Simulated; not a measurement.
**Mg: a listed cell, distorted in several ways**

How do energy, forces, pressure and gap of Mg change under random distortions, further strains and shifts, distortions that keep the symmetry, other functionals? Each case is one self-consistent run.

Method: DFT PBE, scalar-relativistic, plane waves, PAW.

### Step 1. The starting structure

It takes space group Fm-3m (No. 225, cubic). The conventional cell has a = 4.489 Å, b = 4.489 Å, c = 4.489 Å, α = 90.00°, β = 90.00°, γ = 90.00°. Around Mg (site symmetry m-3m) lie 12 Mg at 3.17 Å.

As a file:

```cif
data_structure
_symmetry_space_group_name_H-M 'P 1'
_symmetry_Int_Tables_number 1
_cell_length_a 3.1739
_cell_length_b 3.1739
_cell_length_c 3.1739
_cell_angle_alpha 60.000
_cell_angle_beta 60.000
_cell_angle_gamma 60.000
_cell_volume 22.61
loop_
_atom_site_label
_atom_site_type_symbol
_atom_site_fract_x
_atom_site_fract_y
_atom_site_fract_z
_atom_site_occupancy
Mg1 Mg 0.00000 0.00000 0.00000 1
```

The structure comes from the Materials Project (structure only).

### Step 2. A change within the space group

Against the listed cell: strain xx, yy, zz, yz, xz, xy = -3.3, -3.3, -3.3, +0.0, +0.0, +0.0 %.

File input.yaml:

```yaml
crystal:
  lattice:
    - [0.0, 2.1693876198, 2.1693876198]
    - [2.1693876198, 0.0, 2.1693876198]
    - [2.1693876198, 2.1693876198, 0.0]
  atoms:
    - { symbol: Mg, position: [0.0, 0.0, 0.0] }
basis:
  ecutwfc: 420
kpoints:
  mp_grid: { grid: [16, 16, 16] }
hamiltonian:
  xc: pbe
scf:
  occupations: { method: gaussian, width: 0.1 }
output:
  forces: true
  stress: true
  eigenvalues: true
```

Run with:

```bash
$ dft run input.yaml --threads 1 --pin off --max-ram 1331MiB --backend cpu --events-out ev --progress --plain --runs-dir out
```

The program printed, shortened:

```text
Warning: RAYON_NUM_THREADS=1 ignored (pool sized by the plan → 1); use --threads N
[...]
Pseudopotentials: kind: paw
Pseudopotential: Mg, paw, valence charge 10, recommended cutoff 420 eV (normal), Mg.paw
Functional definition: PBE
[...]
Crystal: 1 atoms, lattice volume = 20.419 Å³
Basis set: ecut = 420 eV, 411 PW (Γ), exchange–correlation on 48×48×48 points (8 copies of the dense FFT grid, shifted against one another)
Bands: 9, of which v1, the nominal top of the filled ones, is band 5 counted from 1 (4 counted from 0)
Symmetry: 48 space group operations
Space group: Fm-3m (ITA 225), of the structure as read, at distance tolerance 2.7e-5 Å
k-points: 145 of 4096
[...]
SCF iter   1: F=—  HF=-1923.746524 eV  |F-HF|=—  |Δ(HF+E_count)|=         —  Δρ=5.39e-4  dr2=3.47e-5  ethr=1.77e-3  ⟨swp⟩=5.4  Hψ=9142  notcnv=0
[...]
SCF iter   6: F=-1923.746594 eV  HF=-1923.746594 eV  |F-HF|=7.50e-12  |Δ(HF+E_count)|=  1.79e-10  Δρ=4.52e-7  dr2=4.02e-11  ethr=2.60e-11  ⟨swp⟩=1.9  Hψ=3495  notcnv=0
[...]
SCF converged after 6 iterations
Free energy (F): -1923.746594 eV
[...]
E sigma→0 (E₀):  -1923.745086 eV
Entropy (-TS):   -0.003016 eV (-3.016 meV/atom)
Fermi energy:    6.642294 eV
[...]
--- Forces (eV/Å), atoms counted from 1 ---
  atom   1  Mg     0.00000000     0.00000000     0.00000000
[...]
--- Stress (GPa, compression-positive) ---
        5.608115       0.000000       0.000000
        0.000000       5.608115      -0.000000
       -0.000000       0.000000       5.608115
  P = ⅓ Tr σ = 5.6081 GPa (56.081 kbar)
--- Band table (eV; the first three rows and the last of 145) ---
  k-point 0: bands = ["-69.1655", "-35.8929", "-35.8929", "-35.8929", "-0.7866", "19.7454", "19.7454", "19.7454", "22.1937"]
[...]
```

Run time: 4.7 s. Hardware: 1 thread of an x86-64 CPU, shared host; peak memory 0.3 GiB.

### Step 3. A change within a subgroup

Against the listed cell: strain xx, yy, zz, yz, xz, xy = -5.9, +0.1, -5.9, +0.0, +0.0, +0.0 %.

File input.yaml:

```yaml
crystal:
  lattice:
    - [0.0, 2.2464329283, 2.1117775683]
    - [2.1117775683, 0.0, 2.1117775683]
    - [2.1117775683, 2.2464329283, 0.0]
  atoms:
    - { symbol: Mg, position: [0.0, 0.0, 0.0] }
basis:
  ecutwfc: 420
kpoints:
  mp_grid: { grid: [14, 14, 14] }
hamiltonian:
  xc: pbe
scf:
  occupations: { method: gaussian, width: 0.1 }
output:
  forces: true
  stress: true
  eigenvalues: true
  populations: true
  write_density: true
  write_potential: true
  elf: true
  volumetric_format: npy
```

Run with:

```bash
$ dft run input.yaml --threads 1 --pin off --max-ram 1331MiB --backend cpu --events-out ev --progress --plain --runs-dir out
```

The program printed, shortened:

```text
Warning: RAYON_NUM_THREADS=1 ignored (pool sized by the plan → 1); use --threads N
[...]
[... 3 set-up lines as earlier in the session ...]
[...]
Crystal: 1 atoms, lattice volume = 20.036 Å³
Basis set: ecut = 420 eV, 371 PW (Γ), exchange–correlation on 48×40×48 points (8 copies of the dense FFT grid, shifted against one another)
Bands: 9, of which v1, the nominal top of the filled ones, is band 5 counted from 1 (4 counted from 0)
Symmetry: 16 space group operations
Space group: I4/mmm (ITA 139), of the structure as read, at distance tolerance 2.7e-5 Å
k-points: 244 of 2744
[...]
SCF iter   1: F=—  HF=-1923.730392 eV  |F-HF|=—  |Δ(HF+E_count)|=         —  Δρ=7.30e-4  dr2=8.78e-5  ethr=1.77e-3  ⟨swp⟩=5.4  Hψ=15366  notcnv=0
[...]
SCF iter   6: F=-1923.730449 eV  HF=-1923.730449 eV  |F-HF|=2.73e-12  |Δ(HF+E_count)|=  7.12e-11  Δρ=3.56e-7  dr2=2.54e-11  ethr=2.23e-11  ⟨swp⟩=4.9  Hψ=9373  notcnv=0
[...]
SCF converged after 6 iterations
Free energy (F): -1923.730449 eV
[...]
E sigma→0 (E₀):  -1923.729384 eV
Entropy (-TS):   -0.002129 eV (-2.129 meV/atom)
Fermi energy:    6.814066 eV
[...]
--- Forces (eV/Å), atoms counted from 1 ---
  atom   1  Mg    -0.00000000    -0.00000000    -0.00000000
[...]
--- Stress (GPa, compression-positive) ---
        7.450136      -0.000000       0.000000
       -0.000000       5.257259       0.000000
        0.000000       0.000000       7.450136
  P = ⅓ Tr σ = 6.7192 GPa (67.192 kbar)
--- Band table (eV; the first three rows and the last of 244) ---
  k-point 0: bands = ["-68.9697", "-35.6969", "-35.6969", "-35.6912", "-0.6989", "19.7579", "20.2523", "20.2523", "22.5700"]
[...]
--- Löwdin populations: 1 site ---
  site symbol       q [e]
     0     Mg      9.4757
  spilling = 0.052435 (of n_electrons = 10.000000)
```

Wall time 9 s (1 thread of an x86-64 CPU, shared host); peak memory 0.33 GiB.

By site:

```tsv
atom	Löwdin electrons
Mg1	9.48
```

The Löwdin counts miss 0.52 of the 10 electrons, which the atomic orbitals do not span, so they are no charges.

Axes a, b and c in the maps are those of this run's conventional cell (a, b, c = 2.987, 2.987, 4.493 Å).

Density in a lattice plane of the grid's cell (edges 2.99 and 4.49 Å, at 0.000 of the third edge), which holds Mg.

Ten even steps from '0' (0.09 e/Å³) to '9' (31.42 e/Å³):
```
6520000000000025
2100000000000001
0000000000000000
0000000000000000
0000000000000000
0000000000000000
0000000000000000
0000000000000000
0000000000000000
0000000000000000
0000000000000000
0000000000000000
0000000000000000
0000000000000000
0000000000000000
0000000000000000
0000000000000000
2100000000000001
6520000000000025
9730000000000037
```
Columns run along the first of these edges and rows up along the second, over one cell in 16 and 20 even steps from the bottom left corner. Atoms in the plane (fractional): Mg at (0.00, 0.00).

ELF in the same plane.

Values, 12 rows by 8 columns:
```
0.40 0.43 0.07 0.27 0.57 0.27 0.08 0.42
0.16 0.07 0.11 0.52 0.62 0.51 0.11 0.08
0.16 0.25 0.50 0.62 0.64 0.62 0.50 0.25
0.49 0.52 0.57 0.61 0.62 0.61 0.57 0.52
0.46 0.49 0.53 0.56 0.57 0.56 0.53 0.49
0.44 0.46 0.51 0.53 0.53 0.53 0.51 0.46
0.46 0.49 0.53 0.56 0.57 0.56 0.53 0.49
0.49 0.52 0.57 0.61 0.62 0.61 0.57 0.52
0.16 0.25 0.50 0.62 0.64 0.62 0.50 0.25
0.16 0.08 0.11 0.51 0.62 0.52 0.11 0.07
0.40 0.42 0.08 0.27 0.57 0.27 0.07 0.43
0.19 0.40 0.17 0.18 0.54 0.18 0.17 0.40
```
Columns run along the first of these edges and rows up along the second, over one cell in 8 and 12 even steps from the bottom left corner. Atoms in the plane (fractional): Mg at (0.00, 0.00).

Both are smooth fields of the valence electrons: close to the nuclei they are not physical.

The highest ELF values outside the cores: 0.64 between the atoms, 1.9 Å from Mg.

### Step 4. Changed: starting moments, occupations.method tetrahedron, spin_polarized true, width left out

File input.yaml:

```yaml
crystal:
  lattice:
    - [0.0, 2.2464329283, 2.1117775683]
    - [2.1117775683, 0.0, 2.1117775683]
    - [2.1117775683, 2.2464329283, 0.0]
  atoms:
    - { symbol: Mg, position: [0.0, 0.0, 0.0], spin: 0.2 }
basis:
  ecutwfc: 420
kpoints:
  mp_grid: { grid: [14, 14, 14] }
hamiltonian:
  xc: pbe
scf:
  occupations: { method: tetrahedron }
output:
  forces: true
  eigenvalues: true
  stress: true
magnetization:
  spin_polarized: true
```

Run with:

```bash
$ dft run input.yaml --threads 1 --pin off --max-ram 1331MiB --backend cpu --events-out ev --progress --plain --runs-dir out
```

The program printed, shortened:

```text
Warning: output.forces, output.stress, relax.cell or npt_langevin: where a Kohn–Sham band that disperses or a degenerate level is filled in part under the method tetrahedron, the forces or the stress that this run publishes need not agree with its energy (scf.occupations.method in the [...]
Warning: RAYON_NUM_THREADS=1 ignored (pool sized by the plan → 1); use --threads N
[...]
[... 3 set-up lines as earlier in the session ...]
[...]
Crystal: 1 atoms, lattice volume = 20.036 Å³
Basis set: ecut = 420 eV, 371 PW (Γ), exchange–correlation on 48×40×48 points (8 copies of the dense FFT grid, shifted against one another)
Bands: 10, of which v1, the nominal top of the filled ones, is band 5 counted from 1 (4 counted from 0)
[... 2 set-up lines as earlier in the session ...]
Magnetic group: BNS 139.531 (UNI 1191), of the structure as read, at distance tolerance 2.7e-5 Å
k-points: 244 of 2744
[...]
Starting moments: Σ|m| = 0.2 μB on 1 of 1 site
[...]
WARN: the starting moments were not kept: the SCF closed with an absolute magnetisation of 4.4e-6 μB, where they sum to 0.2 μB in size (1 site). That is at most 0.1 of that sum. Measured as dr2_m measures the in/out step, that magnetisation stands 3.5e-12 eV from none, at or under the [...]
this state was not tested for a lower state beside it, because cold or Methfessel-Paxton smearing, or corrected tetrahedra, fill the levels in a way that the test cannot read (fill_not_monotonic; see scf.lower_state_search)
SCF converged after 12 iterations
Magnetization: 0.0000 μB (5.0000 up, 5.0000 down)
Absolute magnetization: 0.0000 μB (∫|ρ↑−ρ↓|, with the PAW one-centre terms)
Spin contamination: 0.0000 ħ² per cell (⟨S²⟩ above its minimum at these occupations)
Per-site moments (μB) at R_I (Å): [(7.651573640915193e-7, 1.2319330970946183)]
Free energy (F): -1923.729582 eV
[...]
E sigma→0 (E₀):  -1923.729582 eV
Entropy (-TS):   -0.000000 eV (-0.000 meV/atom)
Fermi energy:    6.832169 eV
[...]
--- Forces (eV/Å), atoms counted from 1 ---
  atom   1  Mg    -0.00000000    -0.00000000     0.00000000
[...]
--- Stress (GPa, compression-positive) ---
        7.135226      -0.000000       0.000000
       -0.000000       5.352854       0.000000
        0.000000       0.000000       7.135226
  P = ⅓ Tr σ = 6.5411 GPa (65.411 kbar)
--- Band table (eV; the first three rows and the last of 488) ---
  k-point 0 ↑: bands = ["-68.9765", "-35.7035", "-35.7035", "-35.6976", "-0.6990", "19.7577", "20.2518", "20.2518", "22.5695", "22.7413"]
[...]
```

It took 21 s on 1 thread of an x86-64 CPU, shared host; peak memory 0.35 GiB.

```tsv
run	ending	energy change	pressure (GPa)	gap (eV)	force (eV/Å)	cycles	time
step 3	converged	0	6.7	0.00	0.00	6	9 s
variant	converged	-0.2 meV/atom (σ→0)	6.5	0.00	0.00	12	21 s
```

With the changed spin polarisation and smearing the energy stays within 0.5 meV/atom: no moment survives, so both runs end on the same non-magnetic state.

### Step 5. A distortion of lower symmetry

What differs from the listed cell: strain xx, yy, zz, yz, xz, xy = +1.8, +10.8, +1.8, -1.2, -2.5, -1.2 %.

File input.yaml:

```yaml
crystal:
  lattice:
    - [-0.0827457187, 2.4602207549, 2.2582377149]
    - [2.2273343098, -0.0518423136, 2.2273343098]
    - [2.2582377149, 2.4602207549, -0.0827457187]
  atoms:
    - { symbol: Mg, position: [0.0, 0.0, 0.0] }
basis:
  ecutwfc: 420
kpoints:
  mp_grid: { grid: [14, 14, 14] }
hamiltonian:
  xc: pbe
scf:
  occupations: { method: gaussian, width: 0.1 }
output:
  forces: true
  stress: true
  eigenvalues: true
```

Run with:

```bash
$ dft run input.yaml --threads 1 --pin off --max-ram 1331MiB --backend cpu --events-out ev --progress --plain --runs-dir out
```

The program printed, shortened:

```text
Warning: RAYON_NUM_THREADS=1 ignored (pool sized by the plan → 1); use --threads N
[...]
[... 3 set-up lines as earlier in the session ...]
[...]
Crystal: 1 atoms, lattice volume = 25.920 Å³
Basis set: ecut = 420 eV, 513 PW (Γ), exchange–correlation on 48×48×48 points (8 copies of the dense FFT grid, shifted against one another)
Bands: 9, of which v1, the nominal top of the filled ones, is band 5 counted from 1 (4 counted from 0)
Symmetry: 4 space group operations
Space group: C2/m (ITA 12), of the structure as read, at distance tolerance 3.0e-5 Å
k-points: 744 of 2744
[...]
SCF iter   1: F=—  HF=-1923.749126 eV  |F-HF|=—  |Δ(HF+E_count)|=         —  Δρ=6.26e-4  dr2=9.45e-5  ethr=1.77e-3  ⟨swp⟩=5.5  Hψ=46948  notcnv=0
[...]
SCF iter   6: F=-1923.749249 eV  HF=-1923.749249 eV  |F-HF|=4.68e-10  |Δ(HF+E_count)|=   7.92e-9  Δρ=1.57e-6  dr2=2.42e-10  ethr=7.26e-11  ⟨swp⟩=1.9  Hψ=20329  notcnv=0
[...]
SCF converged after 6 iterations
Free energy (F): -1923.749249 eV
[...]
E sigma→0 (E₀):  -1923.748259 eV
Entropy (-TS):   -0.001978 eV (-1.978 meV/atom)
Fermi energy:    4.705876 eV
[...]
--- Forces (eV/Å), atoms counted from 1 ---
  atom   1  Mg    -0.00000000     0.00000000     0.00000000
[...]
--- Stress (GPa, compression-positive) ---
       -2.317744       0.246946       1.057220
        0.246946      -4.551785       0.246946
        1.057220       0.246946      -2.317744
  P = ⅓ Tr σ = -3.0624 GPa (-30.624 kbar)
--- Band table (eV; the first three rows and the last of 744) ---
  k-point 0: bands = ["-71.4742", "-38.2230", "-38.2179", "-38.2139", "-1.7215", "15.8383", "15.9433", "16.9303", "17.3030"]
[...]
```

It took 17 s on 1 thread of an x86-64 CPU, shared host; peak memory 0.46 GiB.

### Step 6. Functional and cell changed: PBEsol

Against the listed cell: strain xx, yy, zz, yz, xz, xy = -3.9, -3.9, -3.9, +0.0, +0.0, +0.0 %.

File input.yaml:

```yaml
crystal:
  lattice:
    - [0.0, 2.1564831478, 2.1564831478]
    - [2.1564831478, 0.0, 2.1564831478]
    - [2.1564831478, 2.1564831478, 0.0]
  atoms:
    - { symbol: Mg, position: [0.0, 0.0, 0.0] }
basis:
  ecutwfc: 420
kpoints:
  mp_grid: { grid: [16, 16, 16] }
hamiltonian:
  xc: pbesol
scf:
  occupations: { method: gaussian, width: 0.1 }
output:
  forces: true
  stress: true
  eigenvalues: true
```

Run with:

```bash
$ dft run input.yaml --threads 1 --pin off --max-ram 1331MiB --backend cpu --events-out ev --progress --plain --runs-dir out
```

The program printed, shortened:

```text
Warning: RAYON_NUM_THREADS=1 ignored (pool sized by the plan → 1); use --threads N
[...]
[... 2 set-up lines as earlier in the session ...]
Functional definition: PBEsol
[...]
Crystal: 1 atoms, lattice volume = 20.057 Å³
Basis set: ecut = 420 eV, 387 PW (Γ), exchange–correlation on 48×48×48 points (8 copies of the dense FFT grid, shifted against one another)
Bands: 9, of which v1, the nominal top of the filled ones, is band 5 counted from 1 (4 counted from 0)
[... 2 set-up lines as earlier in the session ...]
k-points: 145 of 4096
[...]
SCF iter   1: F=—  HF=-1911.995672 eV  |F-HF|=—  |Δ(HF+E_count)|=         —  Δρ=2.33e-3  dr2=4.83e-4  ethr=1.77e-3  ⟨swp⟩=5.3  Hψ=9130  notcnv=0
[...]
SCF iter   6: F=-1911.994985 eV  HF=-1911.994985 eV  |F-HF|=4.10e-9  |Δ(HF+E_count)|=   1.01e-7  Δρ=5.40e-6  dr2=1.74e-9  ethr=6.87e-10  ⟨swp⟩=5.1  Hψ=6141  notcnv=0
[...]
SCF converged after 6 iterations
Free energy (F): -1911.994985 eV
[...]
E sigma→0 (E₀):  -1911.993478 eV
Entropy (-TS):   -0.003014 eV (-3.014 meV/atom)
Fermi energy:    6.753539 eV
[...]
--- Forces (eV/Å), atoms counted from 1 ---
  atom   1  Mg     0.00000000     0.00000000    -0.00000000
[...]
--- Stress (GPa, compression-positive) ---
        5.710894       0.000000      -0.000000
        0.000000       5.710894      -0.000000
       -0.000000      -0.000000       5.710894
  P = ⅓ Tr σ = 5.7109 GPa (57.109 kbar)
--- Band table (eV; the first three rows and the last of 145) ---
  k-point 0: bands = ["-68.6793", "-35.5938", "-35.5938", "-35.5938", "-0.7529", "19.9918", "19.9918", "19.9918", "22.4614"]
[...]
```

Run time: 4.3 s. Hardware: 1 thread of an x86-64 CPU, shared host; peak memory 0.3 GiB.

### Step 7. A distortion that keeps the symmetry

The change: strain xx, yy, zz, yz, xz, xy = +4.6, +4.6, +4.6, +0.0, +0.0, +0.0 %.

File input.yaml:

```yaml
crystal:
  lattice:
    - [0.0, 2.3475591037, 2.3475591037]
    - [2.3475591037, 0.0, 2.3475591037]
    - [2.3475591037, 2.3475591037, 0.0]
  atoms:
    - { symbol: Mg, position: [0.0, 0.0, 0.0] }
basis:
  ecutwfc: 420
kpoints:
  mp_grid: { grid: [16, 16, 16] }
hamiltonian:
  xc: pbe
scf:
  occupations: { method: gaussian, width: 0.1 }
output:
  forces: true
  stress: true
  eigenvalues: true
```

Run with:

```bash
$ dft run input.yaml --threads 1 --pin off --max-ram 1331MiB --backend cpu --events-out ev --progress --plain --runs-dir out
```

The program printed, shortened:

```text
Warning: RAYON_NUM_THREADS=1 ignored (pool sized by the plan → 1); use --threads N
[...]
[... 3 set-up lines as earlier in the session ...]
[...]
Crystal: 1 atoms, lattice volume = 25.875 Å³
Basis set: ecut = 420 eV, 531 PW (Γ), exchange–correlation on 48×48×48 points (8 copies of the dense FFT grid, shifted against one another)
Bands: 9, of which v1, the nominal top of the filled ones, is band 5 counted from 1 (4 counted from 0)
[... 1 set-up line as earlier in the session ...]
Space group: Fm-3m (ITA 225), of the structure as read, at distance tolerance 3.0e-5 Å
k-points: 145 of 4096
[...]
SCF iter   1: F=—  HF=-1923.759275 eV  |F-HF|=—  |Δ(HF+E_count)|=         —  Δρ=5.79e-4  dr2=6.67e-5  ethr=1.77e-3  ⟨swp⟩=5.5  Hψ=9123  notcnv=0
[...]
SCF iter   6: F=-1923.759407 eV  HF=-1923.759407 eV  |F-HF|=4.48e-11  |Δ(HF+E_count)|=   2.38e-9  Δρ=4.86e-7  dr2=2.36e-11  ethr=1.72e-11  ⟨swp⟩=1.7  Hψ=3981  notcnv=0
[...]
SCF converged after 6 iterations
Free energy (F): -1923.759407 eV
[...]
E sigma→0 (E₀):  -1923.757995 eV
Entropy (-TS):   -0.002825 eV (-2.825 meV/atom)
Fermi energy:    4.704928 eV
[...]
--- Forces (eV/Å), atoms counted from 1 ---
  atom   1  Mg     0.00000000     0.00000000    -0.00000000
[...]
--- Stress (GPa, compression-positive) ---
       -3.173244       0.000000       0.000000
        0.000000      -3.173244      -0.000000
        0.000000      -0.000000      -3.173244
  P = ⅓ Tr σ = -3.1732 GPa (-31.732 kbar)
--- Band table (eV; the first three rows and the last of 145) ---
  k-point 0: bands = ["-71.4565", "-38.2008", "-38.2008", "-38.2008", "-1.7153", "16.3276", "16.3276", "16.3276", "17.6831"]
[...]
```

Wall time 4.2 s (1 thread of an x86-64 CPU, shared host); peak memory 0.31 GiB.

### Step 8. Random moves and strain, cell strained

Against the listed cell: strain xx, yy, zz, yz, xz, xy = -4.8, -0.2, -0.5, +0.3, +1.3, +2.5 %.

File input.yaml:

```yaml
crystal:
  lattice:
    - [0.0849450896, 2.2464778134, 2.2412262544]
    - [2.163821865, 0.0639837386, 2.2621876054]
    - [2.1921668182, 2.2957841178, 0.0356387853]
  atoms:
    - { symbol: Mg, position: [0.0, 0.0, 0.0] }
basis:
  ecutwfc: 420
kpoints:
  mp_grid: { grid: [14, 14, 14] }
hamiltonian:
  xc: pbe
scf:
  occupations: { method: gaussian, width: 0.1 }
output:
  forces: true
  stress: true
  eigenvalues: true
```

Run with:

```bash
$ dft run input.yaml --threads 1 --pin off --max-ram 1331MiB --backend cpu --events-out ev --progress --plain --runs-dir out
```

The program printed, shortened:

```text
Warning: RAYON_NUM_THREADS=1 ignored (pool sized by the plan → 1); use --threads N
[...]
[... 3 set-up lines as earlier in the session ...]
[...]
Crystal: 1 atoms, lattice volume = 21.346 Å³
Basis set: ecut = 420 eV, 409 PW (Γ), exchange–correlation on 48×48×48 points (8 copies of the dense FFT grid, shifted against one another)
Bands: 9, of which v1, the nominal top of the filled ones, is band 5 counted from 1 (4 counted from 0)
Symmetry: 2 space group operations
Space group: P-1 (ITA 2), of the structure as read, at distance tolerance 2.8e-5 Å
k-points: 1376 of 2744
[...]
SCF iter   1: F=—  HF=-1923.766105 eV  |F-HF|=—  |Δ(HF+E_count)|=         —  Δρ=5.58e-4  dr2=4.80e-5  ethr=1.77e-3  ⟨swp⟩=5.4  Hψ=86608  notcnv=0
[...]
SCF iter   6: F=-1923.766212 eV  HF=-1923.766212 eV  |F-HF|=6.82e-11  |Δ(HF+E_count)|=   6.40e-9  Δρ=1.11e-6  dr2=2.26e-10  ethr=2.63e-10  ⟨swp⟩=2.0  Hψ=40695  notcnv=0
[...]
SCF converged after 6 iterations
Free energy (F): -1923.766212 eV
[...]
E sigma→0 (E₀):  -1923.765163 eV
Entropy (-TS):   -0.002099 eV (-2.099 meV/atom)
Fermi energy:    6.254797 eV
[...]
--- Forces (eV/Å), atoms counted from 1 ---
  atom   1  Mg     0.00000000     0.00000000     0.00000000
[...]
--- Stress (GPa, compression-positive) ---
        3.871036      -1.790490      -0.828150
       -1.790490       3.290043      -0.133401
       -0.828150      -0.133401       3.231765
  P = ⅓ Tr σ = 3.4643 GPa (34.643 kbar)
--- Band table (eV; the first three rows and the last of 1376) ---
  k-point 0: bands = ["-69.6219", "-36.3579", "-36.3520", "-36.3502", "-0.9828", "18.2599", "19.0157", "19.9584", "20.1543"]
[...]
```

Run time: 30 s. Hardware: 1 thread of an x86-64 CPU, shared host; peak memory 0.56 GiB.

### Step 9. All points side by side

```
step                                    case  energy (meV/atom)  pressure (GPa)  largest force (eV/Å)  gap on the mesh (eV)
   2         a change within the space group               +0.0             5.6                  0.00                  0.00
   3              a change within a subgroup             +15.7*             6.7                  0.00                  0.00
   5          a distortion of lower symmetry              -3.2*            -3.1                  0.00                  0.00
   6     functional and cell changed: PBEsol                n/a             5.7                  0.00                  0.00
   7    a distortion that keeps the symmetry              -12.9            -3.2                  0.00                  0.00
   8  random moves and strain, cell strained             -20.1*             3.5                  0.00                  0.00
```

Energies are counted from step 2, with the smearing taken to zero; a star marks another k mesh, which can shift energies by itself, so starred rows don't rank against the others. Other atoms or functionals have another zero of energy (n/a). A gap of 0.00 means none on the mesh at this level.

With one atom in the cell, moving it shifts the whole crystal, so no force arises from that. The distorted cells of the listed formula and level show no gap on the mesh.
